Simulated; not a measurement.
# TiSi: single points about a listed cell

Aim: see how energy, forces, stress and gap of TiSi answer to distortions that keep the symmetry. Nothing is relaxed unless a step says so.

Method: DFT PBE, scalar-relativistic, plane waves, PAW.

**1. The starting structure**

The structure is orthorhombic, space group Pmm2 (No. 25). Conventional cell: a = 3.618 Å, b = 6.492 Å, c = 4.973 Å, α = 90.00°, β = 90.00°, γ = 90.00°. Ti (site symmetry mm2) has 6 Si at 2.31 to 2.54 Å as nearest neighbours. Around Ti (site symmetry mm2) lie 6 Si at 2.51 to 2.58 Å. Ti (site symmetry mm2) is surrounded by 4 Si at 2.44 Å. Ti (site symmetry mm2) is surrounded by 6 Si at 2.41 to 2.63 Å. Si (site symmetry m) is surrounded by 6 Ti at 2.41 to 2.58 Å. Si (site symmetry m) has 5 Ti at 2.31 to 2.63 Å as nearest neighbours.

Structure file:

```xyz
8
Lattice="3.6180 0.0000 0.0000 0.0000 6.4920 0.0000 0.0000 0.0000 4.9730" Properties=species:S:1:pos:R:3 pbc="T T T"
Ti    0.0000    3.2460    0.0000
Ti    1.8090    3.2460    2.4865
Ti    1.8090    0.0000    2.4865
Ti    0.0000    0.0000    0.0000
Si    0.0000    4.9729    3.1081
Si    0.0000    1.5191    3.1081
Si    1.8090    1.8697    0.3879
Si    1.8090    4.6223    0.3879
```

The structure comes from the Crystallography Open Database.

**2. A first look at the start**

input.yaml

```yaml
crystal:
  lattice:
    - [3.618, 0.0, 0.0]
    - [0.0, 6.492, 0.0]
    - [0.0, 0.0, 4.973]
  atoms:
    - { symbol: Ti, position: [0.0, 0.5, 0.0] }
    - { symbol: Ti, position: [0.5, 0.5, 0.5] }
    - { symbol: Ti, position: [0.5, 0.0, 0.5] }
    - { symbol: Ti, position: [0.0, 0.0, 0.0] }
    - { symbol: Si, position: [0.0, 0.766, 0.625] }
    - { symbol: Si, position: [0.0, 0.234, 0.625] }
    - { symbol: Si, position: [0.5, 0.288, 0.078] }
    - { symbol: Si, position: [0.5, 0.712, 0.078] }
basis:
  ecutwfc: 420
kpoints:
  mp_grid: { grid: [6, 4, 4] }
hamiltonian:
  xc: pbe
scf:
  occupations: { method: gaussian, width: 0.1 }
output:
  forces: true
  stress: true
  eigenvalues: true
```

Command:

```
dft run input.yaml --threads 1 --pin off --max-ram 2560MiB --backend cpu --events-out ev --progress --plain --runs-dir out
```

Output, cut to the lines that bear on the results:

```text
Warning: RAYON_NUM_THREADS=1 ignored (pool sized by the plan → 1); use --threads N
[...]
Pseudopotentials: kind: paw
Pseudopotential: Ti, paw, valence charge 12, recommended cutoff 420 eV (normal), Ti.paw
Pseudopotential: Si, paw, valence charge 4, recommended cutoff 420 eV (normal), Si.paw
Functional definition: PBE
[...]
Crystal: 8 atoms, lattice volume = 116.806 Å³
Basis set: ecut = 420 eV, 2281 PW (Γ), exchange–correlation on 50×90×72 points (8 copies of the dense FFT grid, shifted against one another)
Bands: 40, of which v1, the nominal top of the filled ones, is band 32 counted from 1 (31 counted from 0)
Symmetry: 4 space group operations
Space group: Pmm2 (ITA 25), of the structure as read, at distance tolerance 4.9e-5 Å
k-points: 36 of 96 (time reversal used)
[...]
SCF iter   1: F=—  HF=-12542.772522 eV  |F-HF|=—  |Δ(HF+E_count)|=         —  Δρ=6.02e-3  dr2=4.65e-2  ethr=1.77e-3  ⟨swp⟩=5.5  Hψ=5965  notcnv=0
[...]
SCF iter   7: F=-12542.769148 eV  HF=-12542.769148 eV  |F-HF|=3.09e-9  |Δ(HF+E_count)|=   3.41e-8  Δρ=3.22e-6  dr2=1.21e-8  ethr=1.56e-10  ⟨swp⟩=8.9  Hψ=5624  notcnv=0
[...]
SCF converged after 7 iterations
Free energy (F): -12542.769148 eV
[...]
E sigma→0 (E₀):  -12542.755544 eV
Entropy (-TS):   -0.027207 eV (-3.401 meV/atom)
Fermi energy:    12.852799 eV
[...]
--- Forces (eV/Å), atoms counted from 1 ---
  atom   1  Ti     0.00000000     0.00000000    -0.45726659
  atom   2  Ti    -0.00000000    -0.00000000     1.89670189
  atom   3  Ti     0.00000000    -0.00000000    -0.68525336
  atom   4  Ti    -0.00000000     0.00000000     2.63581339
  atom   5  Si     0.00000000    -1.36986357    -1.29384861
  atom   6  Si    -0.00000000     1.36986357    -1.29384861
  atom   7  Si     0.00000000    -3.38179409    -0.40117024
  atom   8  Si    -0.00000000     3.38179409    -0.40117024
[...]
--- Stress (GPa, compression-positive) ---
       18.906440      -0.000000      -0.000000
       -0.000000      28.715067      -0.000000
       -0.000000      -0.000000       4.916387
  P = ⅓ Tr σ = 17.5126 GPa (175.126 kbar)
--- Band table (eV; the first three rows and the last of 36) ---
[...]
```

Run time: 13 s. Hardware: 1 thread of an x86-64 CPU, shared host; peak memory 0.52 GiB.

From the probe: pressure 17.5 GPa, largest force 3.41 eV/Å, gap on this mesh none (metal). By this gap the next run takes a mesh of 10×6×8.

**3. Reference: the cell as listed**

Changes to input.yaml since step 2:

```diff
@@ -17,3 +17,3 @@
 kpoints:
-  mp_grid: { grid: [6, 4, 4] }
+  mp_grid: { grid: [10, 6, 8] }
 hamiltonian:
@@ -26 +26,2 @@
   eigenvalues: true
+  populations: true
```

Command:

```
dft run input.yaml --threads 1 --pin off --max-ram 2560MiB --backend cpu --events-out ev --progress --plain --runs-dir out
```

Output, cut to the lines that bear on the results:

```text
Warning: RAYON_NUM_THREADS=1 ignored (pool sized by the plan → 1); use --threads N
[...]
[... 4 set-up lines as earlier in the session ...]
[...]
Crystal: 8 atoms, lattice volume = 116.806 Å³
Basis set: ecut = 420 eV, 2281 PW (Γ), exchange–correlation on 50×90×72 points (8 copies of the dense FFT grid, shifted against one another)
Bands: 40, of which v1, the nominal top of the filled ones, is band 32 counted from 1 (31 counted from 0)
[... 2 set-up lines as earlier in the session ...]
k-points: 120 of 480 (time reversal used)
[...]
  atom   1  Ti     0.00000000    -0.00000000    -0.38176760
  atom   2  Ti    -0.00000000    -0.00000000     1.83223227
  atom   3  Ti     0.00000000    -0.00000000    -0.74406506
  atom   4  Ti    -0.00000000     0.00000000     2.60889231
  atom   5  Si     0.00000000    -1.38912174    -1.25680141
  atom   6  Si    -0.00000000     1.38912174    -1.25680141
  atom   7  Si     0.00000000    -3.45884863    -0.40086945
  atom   8  Si    -0.00000000     3.45884863    -0.40086945
[...]
--- Stress (GPa, compression-positive) ---
       18.811808      -0.000000      -0.000000
       -0.000000      29.077042      -0.000000
       -0.000000      -0.000000       4.792212
  P = ⅓ Tr σ = 17.5604 GPa (175.604 kbar)
--- Band table (eV; the first three rows and the last of 120) ---
[...]
--- Löwdin populations: 8 sites ---
  site symbol       q [e]
     0     Ti     11.7375
     1     Ti     11.5241
     2     Ti     11.5543
     3     Ti     11.5727
     4     Si      4.3070
     5     Si      4.3070
     6     Si      4.2224
     7     Si      4.2224
  spilling = 0.008633 (of n_electrons = 64.000000)
```

It took 55 s on 1 thread of an x86-64 CPU, shared host; peak memory 0.76 GiB.

Per atom:

```
atom  Löwdin electrons
 Ti1             11.74
 Ti2             11.52
 Ti3             11.55
 Ti4             11.57
 Si5              4.31
 Si6              4.31
 Si7              4.22
 Si8              4.22
```

The Löwdin counts miss 0.55 of the 64 electrons, which the atomic orbitals do not span, so they are no charges.

**4. Changing settings: symmetry.detect false, accuracy high, ecutwfc left out**

Changes to input.yaml since step 3:

```diff
@@ -14,4 +14,3 @@
     - { symbol: Si, position: [0.5, 0.712, 0.078] }
-basis:
-  ecutwfc: 420
+  symmetry: { detect: false }
 kpoints:
@@ -24,4 +23,4 @@
   forces: true
+  eigenvalues: true
   stress: true
-  eigenvalues: true
-  populations: true
+accuracy: high
```

Command:

```
dft run input.yaml --threads 1 --pin off --max-ram 2560MiB --backend cpu --events-out ev --progress --plain --runs-dir out
```

Output, cut to the lines that bear on the results:

```text
Warning: RAYON_NUM_THREADS=1 ignored (pool sized by the plan → 1); use --threads N
[...]
[... 4 set-up lines as earlier in the session ...]
[...]
Crystal: 8 atoms, lattice volume = 116.806 Å³
Basis set: ecut = 420 eV, 2281 PW (Γ), exchange–correlation on 60×100×80 points (8 copies of the dense FFT grid, shifted against one another)
Bands: 40, of which v1, the nominal top of the filled ones, is band 32 counted from 1 (31 counted from 0)
Symmetry: 1 space group operations
k-points: 244 of 480 (time reversal used)
[...]
SCF iter   1: F=—  HF=-12542.762383 eV  |F-HF|=—  |Δ(HF+E_count)|=         —  Δρ=5.98e-3  dr2=5.08e-2  ethr=1.77e-3  ⟨swp⟩=5.6  Hψ=40779  notcnv=0
[...]
SCF iter   9: F=-12542.757866 eV  HF=-12542.757866 eV  |F-HF|=3.09e-11  |Δ(HF+E_count)|=  7.64e-11  Δρ=1.96e-7  dr2=5.09e-11  ethr=1.00e-12  ⟨swp⟩=4.2  Hψ=30953  notcnv=0
[...]
SCF converged after 9 iterations
Free energy (F): -12542.757866 eV
[...]
E sigma→0 (E₀):  -12542.742323 eV
Entropy (-TS):   -0.031087 eV (-3.886 meV/atom)
Fermi energy:    12.870560 eV
[...]
--- Forces (eV/Å), atoms counted from 1 ---
  atom   1  Ti     0.00000003    -0.00000001    -0.38175943
  atom   2  Ti     0.00000000    -0.00000001     1.83225109
  atom   3  Ti     0.00000002    -0.00000000    -0.74407001
  atom   4  Ti    -0.00000000     0.00000001     2.60891670
  atom   5  Si    -0.00000002    -1.38911791    -1.25680008
  atom   6  Si     0.00000000     1.38911790    -1.25680007
  atom   7  Si     0.00000001    -3.45885102    -0.40087075
  atom   8  Si    -0.00000001     3.45885103    -0.40087074
[...]
--- Stress (GPa, compression-positive) ---
       18.811805       0.000000      -0.000000
        0.000000      29.077113      -0.000000
       -0.000000      -0.000000       4.792183
  P = ⅓ Tr σ = 17.5604 GPa (175.604 kbar)
--- Band table (eV; the first three rows and the last of 244) ---
[...]
```

It took 2 min on 1 thread of an x86-64 CPU, shared host; peak memory 1.1 GiB.

| run | ending | energy change | pressure (GPa) | gap (eV) | force (eV/Å) | cycles | time |
| --- | --- | --- | --- | --- | --- | --- | --- |
| step 3 | converged | 0 | 17.6 | 0.00 | 3.48 | 7 | 55 s |
| variant | converged | 0.0 meV/atom | 17.6 | 0.00 | 3.48 | 9 | 2 min |

The changed input (use of symmetry and accuracy level) leaves the energy the same to the digits printed. Cost: 9 SCF cycles against 7, 2 min against 55 s.

**5. A change within the space group**

The change: strain xx, yy, zz, yz, xz, xy = +0.7, -6.6, -2.0, +0.0, +0.0, +0.0 %; atoms moved by 0.10 Å root mean square, at most 0.13 Å.

input.yaml

```yaml
crystal:
  lattice:
    - [3.64451994, 0.0, 0.0]
    - [0.0, 6.0615804, 0.0]
    - [0.0, 0.0, 4.87383838]
  atoms:
    - { symbol: Ti, position: [0.0, 0.5, 0.0001359652] }
    - { symbol: Ti, position: [0.5, 0.5, 0.5089652526] }
    - { symbol: Ti, position: [0.5, 0.0, 0.5116323489] }
    - { symbol: Ti, position: [0.0, 0.0, 0.019858134] }
    - { symbol: Si, position: [0.0, 0.7457469649, 0.6281519703] }
    - { symbol: Si, position: [0.0, 0.2542530351, 0.6281519703] }
    - { symbol: Si, position: [0.5, 0.2936093815, 0.0545521794] }
    - { symbol: Si, position: [0.5, 0.7063906185, 0.0545521794] }
basis:
  ecutwfc: 420
kpoints:
  mp_grid: { grid: [10, 6, 8] }
hamiltonian:
  xc: pbe
scf:
  occupations: { method: gaussian, width: 0.1 }
output:
  forces: true
  stress: true
  eigenvalues: true
```

Command:

```
dft run input.yaml --threads 1 --pin off --max-ram 2560MiB --backend cpu --events-out ev --progress --plain --runs-dir out
```

Output, cut to the lines that bear on the results:

```text
Warning: RAYON_NUM_THREADS=1 ignored (pool sized by the plan → 1); use --threads N
[...]
[... 4 set-up lines as earlier in the session ...]
[...]
Crystal: 8 atoms, lattice volume = 107.671 Å³
Basis set: ecut = 420 eV, 2069 PW (Γ), exchange–correlation on 50×90×72 points (8 copies of the dense FFT grid, shifted against one another)
Bands: 40, of which v1, the nominal top of the filled ones, is band 32 counted from 1 (31 counted from 0)
[... 1 set-up line as earlier in the session ...]
Space group: Pmm2 (ITA 25), of the structure as read, at distance tolerance 4.8e-5 Å
k-points: 120 of 480 (time reversal used)
[...]
SCF converged after 7 iterations
Free energy (F): -12541.006412 eV
[...]
E sigma→0 (E₀):  -12540.990878 eV
Entropy (-TS):   -0.031069 eV (-3.884 meV/atom)
Fermi energy:    14.305272 eV
[...]
--- Forces (eV/Å), atoms counted from 1 ---
  atom   1  Ti     0.00000000     0.00000000     2.19199189
  atom   2  Ti     0.00000000     0.00000000     0.52360606
  atom   3  Ti     0.00000000     0.00000000    -0.41903618
  atom   4  Ti     0.00000000     0.00000000     2.30183535
  atom   5  Si    -0.00000000     1.12772515    -2.04179011
  atom   6  Si     0.00000000    -1.12772515    -2.04179011
  atom   7  Si     0.00000000    -4.46392501    -0.25738490
  atom   8  Si     0.00000000     4.46392501    -0.25738490
[...]
--- Stress (GPa, compression-positive) ---
       40.179777       0.000000       0.000000
        0.000000      47.103850       0.000000
        0.000000       0.000000      16.329297
  P = ⅓ Tr σ = 34.5376 GPa (345.376 kbar)
--- Band table (eV; the first three rows and the last of 120) ---
[...]
```

Run time: 44 s. Hardware: 1 thread of an x86-64 CPU, shared host; peak memory 0.74 GiB.

**6. The same system, input altered**

Changes to input.yaml since step 5:

```diff
@@ -15,3 +15,3 @@
 basis:
-  ecutwfc: 420
+  ecutwfc: "30 meV"
 kpoints:
@@ -22,5 +22,6 @@
   occupations: { method: gaussian, width: 0.1 }
+  max_iter: 80
 output:
   forces: true
+  eigenvalues: true
   stress: true
-  eigenvalues: true
```

Command:

```
dft run input.yaml --threads 1 --pin off --max-ram 2560MiB --backend cpu --events-out ev --progress --plain --runs-dir out
```

Output:

```text
Error: inconsistent input (basis.ecutwfc, kpoints): the smallest per-k basis holds n_pw = 0 plane waves (k-point 1, counted from 0 among those solved) but the deck needs at least 33 band(s) per channel, and no run solves more bands than the smallest per-k basis has plane waves; raise basis.ecutwfc until the smallest per-k basis, which caps the automatic band count, holds at least 33 plane waves
```

Wall time 0.12 s (1 thread, shared host); peak memory 0.12 GiB.

**7. Reading the log**

Nothing was computed: the input was turned down at the start. Its message: «inconsistent input (basis.ecutwfc, kpoints): the smallest per-k basis holds n_pw = 0 plane waves (k-point 1, counted from 0 among those solved) but the deck needs at least 33 band(s) per channel ...»

The suspect setting: basis.ecutwfc is 30 meV. The trouble is the unit typed with the number. At this value the smallest basis holds 0 plane waves, fewer than the 33 bands to be solved.

Fix: set basis.ecutwfc to 420.

[end of part 1 of 2]

Hardware for the timed runs behind this: one thread of Intel Xeon Platinum 8259CL (Skylake/Cascade Lake), where recorded. Some machines were shared with other jobs. The program was a development build.
